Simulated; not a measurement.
**C₃H₉GaO₂: one molecule under many settings**

Aim: run C₃H₉GaO₂ under a spread of inputs, and see what each costs and gives.

Method: the settings change from run to run; program: unnamed code, Gaussian basis.

**1. The relaxed structure**

The geometry comes from an earlier relaxation with PBE0-D4 in a triple-zeta def2 set; it is a stationary point, not always the lowest conformer.

SMILES `C[CH](C)[Ga]([OH])[OH]`, 15 atoms, charge 0, spin multiplicity 1.

Atoms are counted from 1 here; the program's logs count them from 0.

Bond lengths: C1–C2 1.524 Å, C1–H7 1.094 Å, C1–H8 1.093 Å, C1–H9 1.096 Å, C2–C3 1.526 Å, C2–Ga4 1.980 Å, C2–H10 1.097 Å, C3–H11 1.096 Å, C3–H12 1.093 Å, C3–H13 1.094 Å, Ga4–O5 1.786 Å, Ga4–O6 1.787 Å, O5–H14 0.959 Å, O6–H15 0.959 Å. Angles: C2–C1–H7 111.6°, C2–C1–H8 112.3°, C2–C1–H9 110.8°, H7–C1–H8 107.6°, H7–C1–H9 107.0°, H8–C1–H9 107.3°, C1–C2–C3 111.7°, C1–C2–Ga4 111.7°, C1–C2–H10 108.4°, C3–C2–Ga4 111.6°, C3–C2–H10 108.1°, Ga4–C2–H10 104.9°, C2–C3–H11 110.7°, C2–C3–H12 112.4°, C2–C3–H13 111.7°, H11–C3–H12 107.3°, H11–C3–H13 107.0°, H12–C3–H13 107.4° and more.

**2. wB97/cc-pVDZ**

This run has a grid of angular degree 23, high accuracy.

Input file in.yaml:

```yaml
crystal:
  periodic: [false, false, false]
  atoms:
    - {symbol: C, position_ang: [-0.979897, 0.817413, 1.076909]}
    - {symbol: C, position_ang: [0.190033, 0.545067, 0.138910]}
    - {symbol: C, position_ang: [-0.074745, 1.081103, -1.264958]}
    - {symbol: Ga, position_ang: [0.671808, -1.375364, 0.106847]}
    - {symbol: O, position_ang: [1.847058, -2.134774, -1.003178]}
    - {symbol: O, position_ang: [-0.018821, -2.618546, 1.188123]}
    - {symbol: H, position_ang: [-1.890674, 0.310460, 0.743848]}
    - {symbol: H, position_ang: [-0.775617, 0.491012, 2.100105]}
    - {symbol: H, position_ang: [-1.206419, 1.889070, 1.116224]}
    - {symbol: H, position_ang: [1.078030, 1.052454, 0.536181]}
    - {symbol: H, position_ang: [-0.277932, 2.157765, -1.236485]}
    - {symbol: H, position_ang: [0.773476, 0.927145, -1.936993]}
    - {symbol: H, position_ang: [-0.946034, 0.603375, -1.722823]}
    - {symbol: H, position_ang: [2.256262, -1.522633, -1.616951]}
    - {symbol: H, position_ang: [-0.668429, -2.274245, 1.803542]}
basis:
  gaussian: {orbitals: cc-pVDZ, final_grid: {core_spheres: 8, valence_spheres: 7, degree: 23}}
hamiltonian: {xc: {name: wB97}}
accuracy: high
output: {forces: true}
```

Launch:

```
$ dft run in.yaml --threads 4 --pin off --events-out ev --progress --plain --max-ram 11315MiB
```

The program printed:

```text
Functional definition: wB97
  name "wB97"
  cite "Chai & Head-Gordon, J. Chem. Phys. 128, 084106 (2008) doi:10.1063/1.2834918"
  cite "Becke, J. Chem. Phys. 107, 8554 (1997) doi:10.1063/1.475007"
  parameter omega = 0.4/bohr
  parameter cx1 = 1.13116
  parameter cx2 = -2.74915
  parameter cx3 = 12.0900
  parameter cx4 = -5.71642
  parameter css1 = -2.55352
  parameter css2 = 11.8926
  parameter css3 = -26.9452
  parameter css4 = 17.0927
  parameter cos1 = 3.99051
  parameter cos2 = -17.0066
  parameter cos3 = 1.07292
  parameter cos4 = 8.88211
  # The coefficients of nought are those of the uniform gas.
  exchange = spin_sum(e_x_unif_sr(omega)*poly(b97_u_x, 1, cx1, cx2, cx3, cx4)) + exact_x_lr(omega)
  correlation = spin_sum(e_c_pw_same_spin*poly(b97_u_same, 1, css1, css2, css3, css4))
      + integral(e_c_pw_opposite_spin*poly(b97_u_opposite, 1, cos1, cos2, cos3, cos4))
3418 factors; integrals over basis functions are off by at most 7.8e-9 eV
780 factors; integrals over basis functions are off by at most 2.1e-9 eV
mean field evaluation 1: about -59724.6040 eV, gradient 6.9e1 eV
mean field evaluation 2: about -59723.5435 eV, gradient 7.7e1 eV
mean field evaluation 4: about -59733.8520 eV, gradient 2.4e0 eV
mean field evaluation 8: about -59733.8728 eV, gradient 1.4e-1 eV
mean field evaluation 16: about -59733.8729 eV, gradient 5.5e-5 eV
mean field -59733.87289158 eV, -2195.1793396923 hartree, gradient 2.5e-8 eV, S^2 0.000000; 0 other end points of the search recorded, 0 dependent functions left out
the calculation of the forces begins
reference -59733.87289057 eV, -2195.1793396553 hartree; 37, 37 occupied and 105, 105 virtual orbitals, 3418 factors
Total energy: -59733.87289057 eV, -2195.1793396553 hartree
Atom 0 at    -0.979897     0.817413     1.076909 Å, force     0.110718     0.033020    -0.085931 eV/Å
Atom 1 at     0.190033     0.545067     0.138910 Å, force    -0.003156    -0.505236    -0.048530 eV/Å
Atom 2 at    -0.074745     1.081103    -1.264958 Å, force     0.028605     0.024940     0.151102 eV/Å
Atom 3 at     0.671808    -1.375364     0.106847 Å, force    -0.071445     0.328874    -0.020039 eV/Å
Atom 4 at     1.847058    -2.134774    -1.003178 Å, force    -0.005041    -0.235474     0.069964 eV/Å
Atom 5 at    -0.018821    -2.618546     1.188123 Å, force     0.119752    -0.197471    -0.062872 eV/Å
Atom 6 at    -1.890674     0.310460     0.743848 Å, force    -0.300217    -0.169431    -0.112446 eV/Å
Atom 7 at    -0.775617     0.491012     2.100105 Å, force     0.065160    -0.112548     0.330263 eV/Å
Atom 8 at    -1.206419     1.889070     1.116224 Å, force    -0.075650     0.318098     0.018638 eV/Å
Atom 9 at     1.078030     1.052454     0.536181 Å, force     0.272514     0.166777     0.123414 eV/Å
Atom 10 at    -0.277932     2.157765    -1.236485 Å, force    -0.059972     0.323871    -0.003600 eV/Å
Atom 11 at     0.773476     0.927145    -1.936993 Å, force     0.274926    -0.063279    -0.216332 eV/Å
Atom 12 at    -0.946034     0.603375    -1.722823 Å, force    -0.287376    -0.169417    -0.146819 eV/Å
Atom 13 at     2.256262    -1.522633    -1.616951 Å, force     0.138454     0.170280    -0.198837 eV/Å
Atom 14 at    -0.668429    -2.274245     1.803542 Å, force    -0.207273     0.086997     0.202025 eV/Å
Dipole moment:    -0.181619     0.781520     0.003667 e Å
```

Wall time 8 s (4 threads of Arm Neoverse V2, shared host); peak memory 0.7 GiB.

Largest force 0.508 eV/Å, dipole 3.85 D.

**3. wPBEh/def2-TZVPD**

This run has charge +1, multiplicity 2, density fitting with def2-universal-jkfit, the search for lower states set to off.

Changes to in.yaml since step 2:

```diff
@@ -19,5 +19,7 @@
 basis:
-  gaussian: {orbitals: cc-pVDZ, final_grid: {core_spheres: 8, valence_spheres: 7, degree: 23}}
-hamiltonian: {xc: {name: wB97}}
-accuracy: high
+  gaussian: {orbitals: def2-TZVPD, fitting: {mean_field: def2-universal-jkfit}}
+total_charge: 1
+magnetization: {spin_polarized: true, initial_magnetization: 1}
+hamiltonian: {xc: {name: wPBEh}}
+scf: {lower_state_search: off}
 output: {forces: true}
```

Launched as before.

The program printed:

```text
Functional definition: wPBEh
  name "wPBEh"
  cite "Heyd, Scuseria & Ernzerhof, J. Chem. Phys. 118, 8207 (2003) doi:10.1063/1.1564060"
  cite "Krukau, Vydrov, Izmaylov & Scuseria, J. Chem. Phys. 125, 224106 (2006) doi:10.1063/1.2404663"
  cite "Heyd & Scuseria, J. Chem. Phys. 120, 7274 (2004) doi:10.1063/1.1668634"
  cite "Ernzerhof & Perdew, J. Chem. Phys. 109, 3313 (1998) doi:10.1063/1.476928"
  cite "Perdew, Burke & Ernzerhof, Phys. Rev. Lett. 77, 3865 (1996) doi:10.1103/PhysRevLett.77.3865"
  parent pbe
  parameter a = 0.25
  parameter omega = 0.11/bohr
  exchange = wpbe_x - a*pbe_x_sr(omega) + a*exact_x_sr(omega)
  correlation = pbe_c
these checks for a lower state are left out or cut short: stability, starts, cluster_reference, orbital_swaps, neighbouring_geometries, increment
807 factors; integrals over basis functions are off by at most 8.8e-1 eV
807 factors; integrals over basis functions are off by at most 1.9e-7 eV
mean field evaluation 1: about -59682.7042 eV, gradient 8.8e1 eV
mean field evaluation 2: about -59585.9375 eV, gradient 1.7e2 eV
mean field evaluation 4: about -59710.0024 eV, gradient 1.2e1 eV
mean field evaluation 8: about -59710.7019 eV, gradient 7.6e-1 eV
mean field evaluation 16: about -59710.7098 eV, gradient 1.2e-3 eV
mean field -59710.70982404 eV, -2194.3281126606 hartree, gradient 2.8e-6 eV, S^2 0.759495; 0 other end points of the search recorded, 0 dependent functions left out
the calculation of the forces begins
reference -59710.70988401 eV, -2194.3281148645 hartree; 37, 36 occupied and 289, 290 virtual orbitals, 807 factors
Total energy: -59710.70988401 eV, -2194.3281148645 hartree
Atom 0 at    -0.979897     0.817413     1.076909 Å, force     0.178193    -1.554995     0.172182 eV/Å
Atom 1 at     0.190033     0.545067     0.138910 Å, force    -1.610871     4.206790    -0.152214 eV/Å
Atom 2 at    -0.074745     1.081103    -1.264958 Å, force     0.367594    -1.584341    -0.284499 eV/Å
Atom 3 at     0.671808    -1.375364     0.106847 Å, force     0.784226    -2.850152    -0.021168 eV/Å
Atom 4 at     1.847058    -2.134774    -1.003178 Å, force    -0.652836     0.943143     0.479917 eV/Å
Atom 5 at    -0.018821    -2.618546     1.188123 Å, force     0.136154     1.137974    -0.454164 eV/Å
Atom 6 at    -1.890674     0.310460     0.743848 Å, force    -0.064442     0.164048    -0.034503 eV/Å
Atom 7 at    -0.775617     0.491012     2.100105 Å, force     0.004301     0.142426     0.005703 eV/Å
Atom 8 at    -1.206419     1.889070     1.116224 Å, force     0.235246     0.147142    -0.201447 eV/Å
Atom 9 at     1.078030     1.052454     0.536181 Å, force     0.585890    -0.784160     0.142770 eV/Å
Atom 10 at    -0.277932     2.157765    -1.236485 Å, force     0.027071     0.097965     0.336801 eV/Å
Atom 11 at     0.773476     0.927145    -1.936993 Å, force    -0.009621     0.144453     0.018966 eV/Å
Atom 12 at    -0.946034     0.603375    -1.722823 Å, force    -0.085460     0.152950     0.000507 eV/Å
Atom 13 at     2.256262    -1.522633    -1.616951 Å, force     0.385939    -0.092200    -0.391948 eV/Å
Atom 14 at    -0.668429    -2.274245     1.803542 Å, force    -0.281385    -0.271043     0.383097 eV/Å
Dipole moment:    -0.326415     1.229861    -0.007144 e Å
Checks for a lower state left out: stability, starts, cluster_reference, orbital_swaps, neighbouring_geometries, increment
```

It took 15 s on 4 threads of Arm Neoverse V2, shared host; peak memory 1.2 GiB.

Largest force 4.507 eV/Å, ⟨S²⟩ 0.759.

**4. B97/cc-pVDZ**

This run has atoms shaken by 0.03 Å.

Input file in.yaml:

```yaml
crystal:
  periodic: [false, false, false]
  atoms:
    - {symbol: C, position_ang: [-0.979729, 0.783781, 1.035451]}
    - {symbol: C, position_ang: [0.177001, 0.540511, 0.115115]}
    - {symbol: C, position_ang: [-0.137897, 1.088666, -1.259245]}
    - {symbol: Ga, position_ang: [0.674230, -1.384885, 0.122998]}
    - {symbol: O, position_ang: [1.814447, -2.169001, -1.030109]}
    - {symbol: O, position_ang: [-0.032024, -2.595926, 1.201695]}
    - {symbol: H, position_ang: [-1.873977, 0.326351, 0.719713]}
    - {symbol: H, position_ang: [-0.785756, 0.459811, 2.053964]}
    - {symbol: H, position_ang: [-1.190130, 1.882562, 1.169506]}
    - {symbol: H, position_ang: [1.055602, 1.038205, 0.517918]}
    - {symbol: H, position_ang: [-0.262609, 2.161274, -1.277784]}
    - {symbol: H, position_ang: [0.761718, 0.936709, -1.937841]}
    - {symbol: H, position_ang: [-0.976513, 0.580948, -1.729555]}
    - {symbol: H, position_ang: [2.273296, -1.492826, -1.629950]}
    - {symbol: H, position_ang: [-0.633195, -2.277718, 1.823132]}
basis:
  gaussian: {orbitals: cc-pVDZ}
hamiltonian: {xc: {name: B97}}
output: {forces: true}
```

The command is unchanged.

The program printed:

```text
Functional definition: B97
  name "B97"
  cite "Becke, J. Chem. Phys. 107, 8554 (1997) doi:10.1063/1.475007"
  parameter cx = 0.1943
  parameter cx0 = 0.8094
  parameter cx1 = 0.5073
  parameter cx2 = 0.7481
  parameter css0 = 0.1737
  parameter css1 = 2.3487
  parameter css2 = -2.4868
  parameter cos0 = 0.9454
  parameter cos1 = 0.7471
  parameter cos2 = -4.5961
  exchange = spin_sum(e_x_unif_s*poly(b97_u_x, cx0, cx1, cx2)) + cx*exact_x
  correlation = spin_sum(e_c_pw_same_spin*poly(b97_u_same, css0, css1, css2))
      + integral(e_c_pw_opposite_spin*poly(b97_u_opposite, cos0, cos1, cos2))
1361 factors; integrals over basis functions are off by at most 1.2e-3 eV
mean field evaluation 1: about -59708.5398 eV, gradient 9.0e1 eV
mean field evaluation 2: about -59678.8685 eV, gradient 1.5e2 eV
mean field evaluation 4: about -59725.1875 eV, gradient 8.1e0 eV
mean field evaluation 8: about -59725.5526 eV, gradient 9.0e-1 eV
mean field evaluation 16: about -59725.5546 eV, gradient 1.0e-4 eV
mean field -59725.55462368 eV, -2194.8736489854 hartree, gradient 2.0e-5 eV, S^2 0.000000; 0 other end points of the search recorded, 0 dependent functions left out
the calculation of the forces begins
reference -59725.55465270 eV, -2194.8736500517 hartree; 37, 37 occupied and 105, 105 virtual orbitals, 1361 factors
Total energy: -59725.55465270 eV, -2194.8736500517 hartree
Atom 0 at    -0.979729     0.783781     1.035451 Å, force     0.605320     1.873923     1.439780 eV/Å
Atom 1 at     0.177001     0.540511     0.115115 Å, force    -0.084567    -0.357046    -0.087389 eV/Å
Atom 2 at    -0.137897     1.088666    -1.259245 Å, force     2.126601    -0.689225    -1.290666 eV/Å
Atom 3 at     0.674230    -1.384885     0.122998 Å, force     0.168592     0.570899    -0.659062 eV/Å
Atom 4 at     1.814447    -2.169001    -1.030109 Å, force     1.162342     1.189090    -1.322653 eV/Å
Atom 5 at    -0.032024    -2.595926     1.201695 Å, force     1.423329    -1.616503    -1.188625 eV/Å
Atom 6 at    -1.873977     0.326351     0.719713 Å, force    -1.624192    -0.830913    -0.651447 eV/Å
Atom 7 at    -0.785756     0.459811     2.053964 Å, force     0.131269    -0.424453     0.617426 eV/Å
Atom 8 at    -1.190130     1.882562     1.169506 Å, force     0.025650    -0.448011    -0.337502 eV/Å
Atom 9 at     1.055602     1.038205     0.517918 Å, force     0.561658     0.394456     0.173985 eV/Å
Atom 10 at    -0.262609     2.161274    -1.277784 Å, force    -0.511300     0.851246     0.210766 eV/Å
Atom 11 at     0.761718     0.936709    -1.937841 Å, force    -0.759407    -0.039294     0.314195 eV/Å
Atom 12 at    -0.976513     0.580948    -1.729555 Å, force    -0.512518    -0.060667    -0.221427 eV/Å
Atom 13 at     2.273296    -1.492826    -1.629950 Å, force    -0.958100    -1.351807     1.205177 eV/Å
Atom 14 at    -0.633195    -2.277718     1.823132 Å, force    -1.754676     0.938304     1.797442 eV/Å
Dipole moment:    -0.142597     0.746845     0.053539 e Å
```

Wall time 7 s (4 threads of Arm Neoverse V2, shared host); peak memory 0.46 GiB.

Largest force 2.681 eV/Å, dipole 3.66 D.

**5. r2SCAN/aug-pcseg-2**

Set apart from the defaults: a grid of angular degree 23, rVV10 dispersion.

Input file in.yaml:

```yaml
crystal:
  periodic: [false, false, false]
  atoms:
    - {symbol: C, position_ang: [-0.979897, 0.817413, 1.076909]}
    - {symbol: C, position_ang: [0.190033, 0.545067, 0.138910]}
    - {symbol: C, position_ang: [-0.074745, 1.081103, -1.264958]}
    - {symbol: Ga, position_ang: [0.671808, -1.375364, 0.106847]}
    - {symbol: O, position_ang: [1.847058, -2.134774, -1.003178]}
    - {symbol: O, position_ang: [-0.018821, -2.618546, 1.188123]}
    - {symbol: H, position_ang: [-1.890674, 0.310460, 0.743848]}
    - {symbol: H, position_ang: [-0.775617, 0.491012, 2.100105]}
    - {symbol: H, position_ang: [-1.206419, 1.889070, 1.116224]}
    - {symbol: H, position_ang: [1.078030, 1.052454, 0.536181]}
    - {symbol: H, position_ang: [-0.277932, 2.157765, -1.236485]}
    - {symbol: H, position_ang: [0.773476, 0.927145, -1.936993]}
    - {symbol: H, position_ang: [-0.946034, 0.603375, -1.722823]}
    - {symbol: H, position_ang: [2.256262, -1.522633, -1.616951]}
    - {symbol: H, position_ang: [-0.668429, -2.274245, 1.803542]}
basis:
  gaussian: {orbitals: aug-pcseg-2, final_grid: {core_spheres: 8, valence_spheres: 7, degree: 23}}
hamiltonian: {xc: {name: r2SCAN}, dispersion: rvv10}
output: {forces: true}
```

The command is unchanged.

The program printed:

```text
Functional definition: r2SCAN+rVV10
  name "r2SCAN+rVV10"
  cite "Furness, Kaplan, Ning, Perdew & Sun, J. Phys. Chem. Lett. 11, 8208 (2020) doi:10.1021/acs.jpclett.0c02405"
  cite "Furness, Kaplan, Ning, Perdew & Sun, J. Phys. Chem. Lett. 11, 9248 (2020) doi:10.1021/acs.jpclett.0c03077"
  cite "Vydrov & Van Voorhis, J. Chem. Phys. 133, 244103 (2010) doi:10.1063/1.3521275"
  cite "Sabatini, Gorni & de Gironcoli, Phys. Rev. B 87, 041108(R) (2013) doi:10.1103/PhysRevB.87.041108"
  cite "Ning et al., Phys. Rev. B 106, 075422 (2022) doi:10.1103/PhysRevB.106.075422"
  parent "r2scan"
  parameter k0 = 0.174
  parameter k1 = 0.065
  parameter a1 = 4.9479
  exchange = r2scan_x(k0 = k0, k1 = k1, a1 = a1)
  correlation = r2scan_c + rvv10(11.95, 0.0093)
1999 factors; their error is unknown
mean field evaluation 1: about -59700.4525 eV, gradient 1.2e2 eV
mean field evaluation 2: about -59622.6538 eV, gradient 2.2e2 eV
mean field evaluation 4: about -59727.4376 eV, gradient 2.3e1 eV
mean field evaluation 8: about -59728.5794 eV, gradient 4.4e-1 eV
mean field evaluation 16: about -59728.5049 eV, gradient 6.3e-3 eV
mean field -59728.50489522 eV, -2194.9820694646 hartree, gradient 7.0e-5 eV, S^2 0.000000; 0 other end points of the search recorded, 0 dependent functions left out
the calculation of the forces begins
reference -59728.50492097 eV, -2194.9820704110 hartree; 37, 37 occupied and 459, 459 virtual orbitals, 1999 factors
Total energy: -59728.50492097 eV, -2194.9820704110 hartree
Atom 0 at    -0.979897     0.817413     1.076909 Å, force    -0.105313     0.002604     0.090431 eV/Å
Atom 1 at     0.190033     0.545067     0.138910 Å, force     0.112795    -0.039643     0.048743 eV/Å
Atom 2 at    -0.074745     1.081103    -1.264958 Å, force    -0.022894     0.025940    -0.148308 eV/Å
Atom 3 at     0.671808    -1.375364     0.106847 Å, force    -0.048702     0.136011     0.009188 eV/Å
Atom 4 at     1.847058    -2.134774    -1.003178 Å, force    -0.008184    -0.086686     0.028677 eV/Å
Atom 5 at    -0.018821    -2.618546     1.188123 Å, force     0.050948    -0.071485    -0.039709 eV/Å
Atom 6 at    -1.890674     0.310460     0.743848 Å, force     0.021908     0.005082     0.004110 eV/Å
Atom 7 at    -0.775617     0.491012     2.100105 Å, force    -0.008385     0.005373    -0.019671 eV/Å
Atom 8 at    -1.206419     1.889070     1.116224 Å, force     0.009138    -0.017450    -0.008878 eV/Å
Atom 9 at     1.078030     1.052454     0.536181 Å, force     0.007913    -0.007912    -0.001739 eV/Å
Atom 10 at    -0.277932     2.157765    -1.236485 Å, force     0.004930    -0.019657     0.006683 eV/Å
Atom 11 at     0.773476     0.927145    -1.936993 Å, force    -0.018890     0.005435     0.013336 eV/Å
Atom 12 at    -0.946034     0.603375    -1.722823 Å, force     0.020456     0.006818     0.017285 eV/Å
Atom 13 at     2.256262    -1.522633    -1.616951 Å, force     0.017032     0.033706    -0.028591 eV/Å
Atom 14 at    -0.668429    -2.274245     1.803542 Å, force    -0.032750     0.021864     0.028441 eV/Å
Dipole moment:    -0.183782     0.790594     0.005462 e Å
```

Wall time 21 s (4 threads of Arm Neoverse V2, shared host); peak memory 1.3 GiB.

Largest force 0.152 eV/Å, dipole 3.90 D.

**6. r2SCAN/cc-pVTZ**

This run has D3(BJ) dispersion, high accuracy.

Changes to in.yaml since step 5:

```diff
@@ -19,4 +19,4 @@
 basis:
-  gaussian: {orbitals: aug-pcseg-2, final_grid: {core_spheres: 8, valence_spheres: 7, degree: 23}}
-hamiltonian: {xc: {name: r2SCAN}, dispersion: rvv10}
-output: {forces: true}
+  gaussian: {orbitals: cc-pVTZ}
+hamiltonian: {xc: {name: r2SCAN}, dispersion: d3bj}
+accuracy: high
```

The command is unchanged.

The program printed:

```text
Warning: the engine holds no damping parameters fitted to this dispersion correction and functional, so the run takes those fitted to r2scan beside the three-body term, which d3bj leaves out (hamiltonian.dispersion, under Limitations)
Functional definition: r2SCAN
  name "r2SCAN"
  cite "Furness, Kaplan, Ning, Perdew & Sun, J. Phys. Chem. Lett. 11, 8208 (2020) doi:10.1021/acs.jpclett.0c02405"
  cite "Furness, Kaplan, Ning, Perdew & Sun, J. Phys. Chem. Lett. 11, 9248 (2020) doi:10.1021/acs.jpclett.0c03077"
  parent r2scan
  parameter k0 = 0.174
  parameter k1 = 0.065
  parameter a1 = 4.9479
  exchange = r2scan_x(k0 = k0, k1 = k1, a1 = a1)
  correlation = r2scan_c
5768 factors; integrals over basis functions are off by at most 4.4e-8 eV
mean field evaluation 1: about -59707.6068 eV, gradient 1.1e2 eV
mean field evaluation 2: about -59645.9657 eV, gradient 2.0e2 eV
mean field evaluation 4: about -59730.7299 eV, gradient 1.7e1 eV
mean field evaluation 8: about -59731.3658 eV, gradient 3.9e-1 eV
mean field evaluation 16: about -59731.3661 eV, gradient 7.4e-5 eV
mean field -59731.36611378 eV, -2195.0872173073 hartree, gradient 3.9e-8 eV, S^2 0.000000; 0 other end points of the search recorded, 0 dependent functions left out
reference -59731.36611500 eV, -2195.0872173523 hartree; 37, 37 occupied and 282, 282 virtual orbitals, 5768 factors
Total energy: -59731.45632463 eV, -2195.0905324951 hartree
```

It took 45 s on 4 threads of Arm Neoverse V2, shared host; peak memory 3.2 GiB.

**7. B2PLYP/def2-TZVPD**

Changes to in.yaml since step 6:

```diff
@@ -19,4 +19,3 @@
 basis:
-  gaussian: {orbitals: cc-pVTZ}
-hamiltonian: {xc: {name: r2SCAN}, dispersion: d3bj}
-accuracy: high
+  gaussian: {orbitals: def2-TZVPD}
+hamiltonian: {xc: {name: B2PLYP}}
```

The command is unchanged.

The program printed:

```text
Functional definition: B2PLYP
  name "B2PLYP"
  cite "Grimme, J. Chem. Phys. 124, 034108 (2006) doi:10.1063/1.2148954"
  cite "Becke, Phys. Rev. A 38, 3098 (1988) doi:10.1103/PhysRevA.38.3098"
  cite "Lee, Yang & Parr, Phys. Rev. B 37, 785 (1988) doi:10.1103/PhysRevB.37.785"
  parameter a = 0.53
  parameter c = 0.27
  exchange = (1 - a)*b88_x + a*exact_x
  correlation = (1 - c)*lyp_c + c*(mp2_os + mp2_ss)
2224 factors; integrals over basis functions are off by at most 9.5e-4 eV
mean field evaluation 1: about -59694.8528 eV, gradient 8.5e1 eV
mean field evaluation 2: about -59694.9129 eV, gradient 8.5e1 eV
mean field evaluation 4: about -59707.8976 eV, gradient 1.2e1 eV
mean field evaluation 8: about -59708.1852 eV, gradient 7.9e-1 eV
mean field evaluation 16: about -59708.1864 eV, gradient 2.0e-4 eV
mean field -59708.18644074 eV, -2194.2353800350 hartree, gradient 1.4e-6 eV, S^2 0.000000; 0 other end points of the search recorded, 0 dependent functions left out
14 core orbitals not correlated: weight in the atoms' cores, before any rotation towards them, 1.000 or more for the frozen orbitals, at most 0.000 for the correlated occupied ones
reference -59708.18665956 eV, -2194.2353880764 hartree; 23, 23 occupied and 289, 289 virtual orbitals, 2224 factors
second order -40.84674714 eV of doubles, -0.00000000 eV of singles
Total energy: -59719.21528129 eV, -2194.6406824494 hartree
```

Wall time 19 s (4 threads of Arm Neoverse V2, shared host); peak memory 1.5 GiB.

[end of part 1 of 2]
